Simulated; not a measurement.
# The first electron to leave Mt³⁴⁺

Aim: remove one electron from each of the outer sub-shells of Mt³⁴⁺ ([Xe] 4f14 5d(3/2: 4, 5/2: 3)) in turn, let the ion relax, and find the cheapest removal. The parent's configuration is the lowest that an earlier search found at this level.

Program: a radial shooting solver on a logarithmic mesh, Libxc functionals. Level of theory: Dirac Kohn-Sham, PBE, spin-unpolarised, spherical densities, finite nucleus. These are calculated values, not measurements, unless marked.

2 further runs of the same task are left out: 2 set aside as unsound or not needed.

### Step 1. The system

```
element            : meitnerium (Z = 109)
charge             : +34
electrons          : 75
configuration      : [Xe] 4f14 5d(3/2: 4, 5/2: 3)
nuclear rms radius : 6.0196 fm
```

In the logs a row gives level, spin channel, occupation and eigenvalue; Etot, Ekin, Encl (electron-nucleus), Eh (Hartree) and Exc are energies, all in hartree; err is the last residual, it the number of iterations.

A shell typed twice in an input gives the lower j, then the higher j.

### Step 2. The parent, Mt³⁴⁺

From an earlier run at this level the parent has E = -43435.440413 hartree and these outer levels (eV):

| level | occupation | energy (eV) |
| --- | --- | --- |
| 4d5/2 | 6 | -2357.0 |
| 4f5/2 | 6 | -1899.6 |
| 4f7/2 | 8 | -1868.0 |
| 5s1/2 | 2 | -1626.4 |
| 5p1/2 | 2 | -1524.8 |
| 5p3/2 | 4 | -1322.6 |
| 5d3/2 | 4 | -1168.2 |
| 5d5/2 | 3 | -1134.9 |

### Step 3. Remove 5d5/2: [Xe] 4f14 5d(3/2: 4, 5/2: 2)

The run's settings:

```text
Z 109
configuration [Xe] 4f14 5d4 5d2
relativity Dirac
functional pbe,pbe
spin unpolarised
j_filling energy
nucleus finite rms 6.0196 fm
c 137.035999084
```

The log of the run:

```text
1s1/2   1   2.0000       -6574.23449962
2s1/2   1   2.0000       -1350.50971660
2p1/2   1   2.0000       -1315.45657353
2p3/2   1   4.0000        -973.83619724
3s1/2   1   2.0000        -388.50786196
3p1/2   1   2.0000        -371.48772289
3p3/2   1   4.0000        -289.25153780
3d3/2   1   4.0000        -262.54927068
3d5/2   1   6.0000        -247.99873320
4s1/2   1   2.0000        -136.95739894
4p1/2   1   2.0000        -128.71289510
4p3/2   1   4.0000        -105.21148701
4d3/2   1   4.0000         -92.34408423
4d5/2   1   6.0000         -88.39787214
4f5/2   1   6.0000         -71.60377775
4f7/2   1   8.0000         -70.43592675
5s1/2   1   2.0000         -61.37710421
5p1/2   1   2.0000         -57.63500623
5p3/2   1   4.0000         -50.12731514
5d3/2   1   4.0000         -44.43421818
5d5/2   1   2.0000         -43.18962595
Etot -43392.99386084197
Ekin 60331.71169848199
Encl -115551.38206501884
Eh 12444.269492267755
Exc -617.5929865728664
err 1.9061734714873398e-08
it 14
```

E − E(parent) = 1155.0 eV.

### Step 4. Remove 5d3/2: [Xe] 4f14 5d(3/2: 3, 5/2: 3)

Settings, as their differences from step 3:

```diff
@@ -1,3 +1,3 @@
 Z 109
-configuration [Xe] 4f14 5d4 5d2
+configuration [Xe] 4f14 5d3 5d3
 relativity Dirac
```

The log of the run:

```text
1s1/2   1   2.0000       -6574.30928956
2s1/2   1   2.0000       -1350.57201312
2p1/2   1   2.0000       -1315.52340115
2p3/2   1   4.0000        -973.89744931
3s1/2   1   2.0000        -388.55507492
3p1/2   1   2.0000        -371.53580412
3p3/2   1   4.0000        -289.29783845
3d3/2   1   4.0000        -262.59616916
3d5/2   1   6.0000        -248.04486167
4s1/2   1   2.0000        -136.99753903
4p1/2   1   2.0000        -128.75328435
4p3/2   1   4.0000        -105.25019888
4d3/2   1   4.0000         -92.38294055
4d5/2   1   6.0000         -88.43614559
4f5/2   1   6.0000         -71.64232040
4f7/2   1   8.0000         -70.47424092
5s1/2   1   2.0000         -61.40372641
5p1/2   1   2.0000         -57.66134842
5p3/2   1   4.0000         -50.14949220
5d3/2   1   3.0000         -44.45559405
5d5/2   1   3.0000         -43.21004895
Etot -43391.74879206098
Ekin 60327.86501996641
Encl -115543.29036611377
Eh 12441.187287606557
Exc -617.5107335201835
err 1.9168898607021184e-08
it 14
```

E − E(parent) = 1188.9 eV.

### Step 5. Remove 5p3/2: [Kr] 4d10 4f14 5s2 5p(1/2: 2, 3/2: 3) 5d(3/2: 4, 5/2: 3)

Settings, as their differences from step 4:

```diff
@@ -1,3 +1,3 @@
 Z 109
-configuration [Xe] 4f14 5d3 5d3
+configuration [Kr] 4d10 4f14 5s2 5p2 5p3 5d4 5d3
 relativity Dirac
```

The log of the run:

```text
1s1/2   1   2.0000       -6574.42098067
2s1/2   1   2.0000       -1350.59761789
2p1/2   1   2.0000       -1315.56632038
2p3/2   1   4.0000        -973.91975613
3s1/2   1   2.0000        -388.57942398
3p1/2   1   2.0000        -371.56091448
3p3/2   1   4.0000        -289.32384296
3d3/2   1   4.0000        -262.61472913
3d5/2   1   6.0000        -248.06433736
4s1/2   1   2.0000        -137.02907362
4p1/2   1   2.0000        -128.78511597
4p3/2   1   4.0000        -105.28212842
4d3/2   1   4.0000         -92.41338918
4d5/2   1   6.0000         -88.46661885
4f5/2   1   6.0000         -71.67326869
4f7/2   1   8.0000         -70.50531054
5s1/2   1   2.0000         -61.42751744
5p1/2   1   2.0000         -57.68497762
5p3/2   1   3.0000         -50.16915900
5d3/2   1   4.0000         -44.47426282
5d5/2   1   3.0000         -43.22791956
Etot -43386.05439462355
Ekin 60321.43429048866
Encl -115529.1387770217
Eh 12439.033839608168
Exc -617.3837476986752
err 1.9120497254479572e-08
it 14
```

E − E(parent) = 1343.9 eV.

### Step 6. Remove 5p1/2: [Kr] 4d10 4f14 5s2 5p(1/2: 1, 3/2: 4) 5d(3/2: 4, 5/2: 3)

The run's settings:

```text
Z 109
configuration [Kr] 4d10 4f14 5s2 5p1 5p4 5d4 5d3
relativity Dirac
functional pbe,pbe
spin unpolarised
j_filling energy
nucleus finite rms 6.0196 fm
c 137.035999084
```

The log of the run:

```text
1s1/2   1   2.0000       -6574.77798916
2s1/2   1   2.0000       -1350.84832323
2p1/2   1   2.0000       -1315.82808644
2p3/2   1   4.0000        -974.16008037
3s1/2   1   2.0000        -388.79422912
3p1/2   1   2.0000        -371.77876999
3p3/2   1   4.0000        -289.53298209
3d3/2   1   4.0000        -262.82631536
3d5/2   1   6.0000        -248.27404614
4s1/2   1   2.0000        -137.21469970
4p1/2   1   2.0000        -128.97147344
4p3/2   1   4.0000        -105.45829419
4d3/2   1   4.0000         -92.59017506
4d5/2   1   6.0000         -88.64039087
4f5/2   1   6.0000         -71.85063137
4f7/2   1   8.0000         -70.68140510
5s1/2   1   2.0000         -61.53544630
5p1/2   1   1.0000         -57.79143197
5p3/2   1   4.0000         -50.25620387
5d3/2   1   4.0000         -44.55736923
5d5/2   1   3.0000         -43.30688251
Etot -43378.52886223396
Ekin 60288.514200992715
Encl -115475.49316415774
Eh 12425.474845554016
Exc -617.0247446229514
err 2.0192517450636042e-08
it 14
```

E − E(parent) = 1548.6 eV.

### Step 7. Results

| case | final configuration | Δ-SCF (eV) | −ε of the level emptied (eV) |
| --- | --- | --- | --- |
| remove 5d5/2 | [Xe] 4f14 5d(3/2: 4, 5/2: 2) | 1155.0 | 1134.9 |
| remove 5d3/2 | [Xe] 4f14 5d(3/2: 3, 5/2: 3) | 1188.9 | 1168.2 |
| remove 5p3/2 | [Kr] 4d10 4f14 5s2 5p(1/2: 2, 3/2: 3) 5d(3/2: 4, 5/2: 3) | 1343.9 | 1322.6 |
| remove 5p1/2 | [Kr] 4d10 4f14 5s2 5p(1/2: 1, 3/2: 4) 5d(3/2: 4, 5/2: 3) | 1548.6 | 1524.8 |

Removal from 5d5/2 costs least (1155.0 eV), ahead of 5d3/2 (1188.9 eV). 5d5/2 is also the highest occupied level of the parent. NIST lists 1154 eV (theoretical), between the same two configurations. Spin polarisation and multiplet splitting are left out, so open shells lie too high by an amount that depends on their filling.

Timing: 5 timed runs behind this took 0.17 to 0.18 s of wall time each (median 0.17 s), on one thread (processor not recorded).
